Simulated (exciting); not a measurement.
# HfN (Fm-3m) in exciting: single point with PBE

Aim: the single point of HfN with PBE.

All numbers are computed with exciting sodium; they aren't measurements. Logs are shortened: lines on timing, memory, paths and dates and some standing lists are left out, and cuts for length are marked.

### Step 1. The crystal as given

The structure is cubic, space group Fm-3m (No. 225). The conventional cell has a = 4.512 Å, b = 4.512 Å, c = 4.512 Å, α = 90.00°, β = 90.00°, γ = 90.00°. Around Hf (site symmetry m-3m) lie 6 N at 2.26 Å. Around N (site symmetry m-3m) lie 6 Hf at 2.26 Å.

### Step 2. Single point, PBE

Contents of input.xml:

```xml
<input>
  <title>HfN</title>
  <structure speciespath="./" tshift="false">
    <crystal scale="1">
      <basevect>6.029106571985 0.000000000000 0.000000000000</basevect>
      <basevect>3.014553285993 5.221359453452 0.000000000000</basevect>
      <basevect>3.014553285993 1.740453151088 4.922744902137</basevect>
    </crystal>
    <species speciesfile="Hf.xml" rmt="2.3">
      <atom coord="0.000000000000 0.000000000000 0.000000000000"/>
    </species>
    <species speciesfile="N.xml" rmt="1.45">
      <atom coord="0.500000000000 0.500000000000 0.500000000000"/>
    </species>
  </structure>
  <groundstate do="fromscratch" ngridk="10 10 10" rgkmax="7.5" gmaxvr="14" lmaxapw="10" lmaxmat="10" lmaxvr="8" xctype="GGA_PBE" stype="Gaussian" swidth="0.00183747" nempty="14" ValenceRelativity="iora*" epsengy="1e-05" epspot="1e-05" maxscl="60" tforce="true" outputlevel="normal"/>
</input>
```

Potentials or basis: all-electron LAPW+lo, shipped species files, valence relativity iora*.

Run with:

```
$ OMP_NUM_THREADS=1 exciting_smp
```

INFO.OUT:

```text
================================================================================
EXCITING SODIUM started
[... 10 lines left out ...]

 Lattice vectors (cartesian) :
      6.0291065720      0.0000000000      0.0000000000
      3.0145532860      5.2213594535      0.0000000000
      3.0145532860      1.7404531511      4.9227449021

 Reciprocal lattice vectors (cartesian) :
      1.0421420209     -0.6016809763     -0.4254526985
      0.0000000000      1.2033619526     -0.4254526984
      0.0000000000      0.0000000000      1.2763580953

 Unit cell volume                           :     154.9686622531
 Brillouin zone volume                      :       1.6006475750

 Species :    1 (Hf)
     parameters loaded from                 :    Hf.xml
     name                                   :    hafnium
     nuclear charge                         :     -72.00000000
     electronic charge                      :      72.00000000
     atomic mass                            :  325367.36570000
     muffin-tin radius                      :       2.30000000
     # of radial points in muffin-tin       :     450

     atomic positions (lattice) :
       1 :   0.00000000  0.00000000  0.00000000

 Species :    2 (N)
     parameters loaded from                 :    N.xml
     name                                   :    nitrogen
     nuclear charge                         :      -7.00000000
     electronic charge                      :       7.00000000
     atomic mass                            :   25532.72506000
     muffin-tin radius                      :       1.45000000
     # of radial points in muffin-tin       :     250

     atomic positions (lattice) :
       1 :   0.50000000  0.50000000  0.50000000

 Total number of atoms per unit cell        :       2

 Spin treatment                             :    spin-unpolarised

 Number of Bravais lattice symmetries       :      48
 Number of crystal symmetries               :      48

 k-point grid                               :      10   10   10
 Total number of k-points                   :      47
 k-point set is reduced with crystal symmetries

 R^MT_min * |G+k|_max (rgkmax)              :       7.50000000
 Species with R^MT_min                      :       2 (N)
 Maximum |G+k| for APW functions            :       5.17241379
 Maximum |G| for potential and density      :      14.00000000

 G-vector grid sizes                        :      27    27    27
 Total number of G-vectors                  :    7239

 Maximum angular momentum used for
     APW functions                          :      10
     computing H and O matrix elements      :      10
     potential and density                  :       8
     inner part of muffin-tin               :       2

 Total nuclear charge                       :     -79.00000000
 Total electronic charge                    :      79.00000000
 Total core charge                          :      48.00000000
 Total valence charge                       :      31.00000000

 Number of empty states                     :      14
 Total number of valence states             :      30

 Maximum Hamiltonian size                   :     403
 Maximum number of plane-waves              :     372
 Total number of local-orbitals             :      31

 Exchange-correlation type                  :      20
     Perdew-Burke-Ernzerhof, Phys. Rev. Lett. 77, 3865 (1996)
     Generalised gradient approximation (GGA)

 Smearing scheme                            :    Gaussian
 Smearing width                             :       0.00183747

[... 17 lines left out ...]
+ SCF iteration number :    1                                                  +
++++++++++++++++++++++++++++++++++++++++++++++++++++++++++++++++++++++++++++++++
 Total energy                               :    -15137.12988763
 _______________________________________________________________
 Fermi energy                               :         0.53487410
 Kinetic energy                             :     16955.42236747
 Coulomb energy                             :    -31775.66146608
 Exchange energy                            :      -312.30966263
 Correlation energy                         :        -4.58112639

 DOS at Fermi energy (states/Ha/cell)       :         9.23815745

 Electron charges :
     core                                   :        48.00000000
     core leakage                           :         0.00002344
     valence                                :        31.00000000
     interstitial                           :         3.97507966
     charge in muffin-tin spheres :
                  atom     1    Hf          :        68.88066620
                  atom     2     N          :         6.14425413
     total charge in muffin-tins            :        75.02492034
     total charge                           :        79.00000000

++++++++++++++++++++++++++++++++++++++++++++++++++++++++++++++++++++++++++++++++
+ SCF iteration number :    2                                                  +
++++++++++++++++++++++++++++++++++++++++++++++++++++++++++++++++++++++++++++++++
 Total energy                               :    -15153.78930955
 _______________________________________________________________
 Fermi energy                               :         0.53922158
 Kinetic energy                             :     16943.93765530
 Coulomb energy                             :    -31780.75656819
 Exchange energy                            :      -312.37407685
 Correlation energy                         :        -4.59631981

 DOS at Fermi energy (states/Ha/cell)       :        31.67248984

 Electron charges :
     core                                   :        48.00000000
     core leakage                           :         0.00002307
     valence                                :        31.00000000
     interstitial                           :         4.18766220
     charge in muffin-tin spheres :
                  atom     1    Hf          :        69.19356412
                  atom     2     N          :         5.61877368
     total charge in muffin-tins            :        74.81233780
     total charge                           :        79.00000000
[... 470 lines left out ...]
++++++++++++++++++++++++++++++++++++++++++++++++++++++++++++++++++++++++++++++++
+ SCF iteration number :   19                                                  +
++++++++++++++++++++++++++++++++++++++++++++++++++++++++++++++++++++++++++++++++
 Total energy                               :    -15152.71884403
 _______________________________________________________________
 Fermi energy                               :         0.56250567
 Kinetic energy                             :     16943.63226292
 Coulomb energy                             :    -31779.44298520
 Exchange energy                            :      -312.30860693
 Correlation energy                         :        -4.59951481

 DOS at Fermi energy (states/Ha/cell)       :        23.87185089

 Electron charges :
     core                                   :        48.00000000
     core leakage                           :         0.00002300
     valence                                :        31.00000000
     interstitial                           :         4.22119565
     charge in muffin-tin spheres :
                  atom     1    Hf          :        69.29455375
                  atom     2     N          :         5.48425061
     total charge in muffin-tins            :        74.77880435
     total charge                           :        79.00000000

 RMS change in effective potential (target) :  0.205832E-07  ( 0.100000E-04)
 Absolute change in total energy   (target) :  0.356075E-05  ( 0.100000E-04)
 Charge distance                   (target) :  0.430468E-08  ( 0.100000E-04)
 Abs. change in max-nonIBS-force   (target) :   0.00000      ( 0.500000E-04)

++++++++++++++++++++++++++++++++++++++++++++++++++++++++++++++++++++++++++++++++
| Convergency criteria checked for the last 2 iterations                       +
| Convergence targets achieved. Performing final SCF iteration                 +
++++++++++++++++++++++++++++++++++++++++++++++++++++++++++++++++++++++++++++++++
 Total energy                               :    -15152.71884694
 _______________________________________________________________
 Fermi energy                               :         0.56250568
 Kinetic energy                             :     16943.63226153
 Coulomb energy                             :    -31779.44298665
 Exchange energy                            :      -312.30860701
 Correlation energy                         :        -4.59951481

 DOS at Fermi energy (states/Ha/cell)       :        23.87186099

 Electron charges :
     core                                   :        48.00000000
     core leakage                           :         0.00002300
     valence                                :        31.00000000
     interstitial                           :         4.22119559
     charge in muffin-tin spheres :
                  atom     1    Hf          :        69.29455378
                  atom     2     N          :         5.48425063
     total charge in muffin-tins            :        74.77880441
     total charge                           :        79.00000000

++++++++++++++++++++++++++++++++++++++++++++++++++++++++++++++++++++++++++++++++
+ Self-consistent loop stopped                                                 +
++++++++++++++++++++++++++++++++++++++++++++++++++++++++++++++++++++++++++++++++
 STATE.OUT is written

--------------------------------------------------------------------------------
- Writing atomic positions and forces                                          -
--------------------------------------------------------------------------------

 Atomic positions (lattice) :
 atom     1  Hf  :     0.00000000    0.00000000    0.00000000
 atom     2   N  :     0.50000000    0.50000000    0.50000000

 Total atomic forces including IBS (cartesian) :
 atom     1  Hf  :    -0.00000000    0.00000000    0.00000000
 atom     2   N  :     0.00000000   -0.00000000   -0.00000000

 Atomic force components including IBS (cartesian) :
 atom     1  Hf  :     0.00000000    0.00000000    0.00000000   HF force
                 :    -0.00000000    0.00000000    0.00000000   core correction
                 :     0.00000000    0.00000000    0.00000000   IBS correction
 atom     2   N  :    -0.00000000   -0.00000000   -0.00000000   HF force
                 :     0.00000000   -0.00000000   -0.00000000   core correction
                 :    -0.00000000   -0.00000000   -0.00000000   IBS correction

********************************************************************************
[... 7 lines left out ...]
| EXCITING SODIUM stopped                                                      =
================================================================================
```

Run time: 3 min. Hardware: 1 thread of Arm Neoverse V2, shared host; peak memory 0.11 GiB.

What came out:

```yaml
Free_energy: -412326.4863 eV
Band_gap_on_the_k_mesh: none (metal or under the smearing width)
All_electrons_inside_the_program's_atomic_spheres: Hf 69.29; N 5.48 (radii Hf 2.3, N 1.45 bohr)
```

Caveat: the log's total energy holds no entropy term; the free energy is that total less TS from the occupations. Spin-orbit coupling is left out, which matters for the levels of Hf.
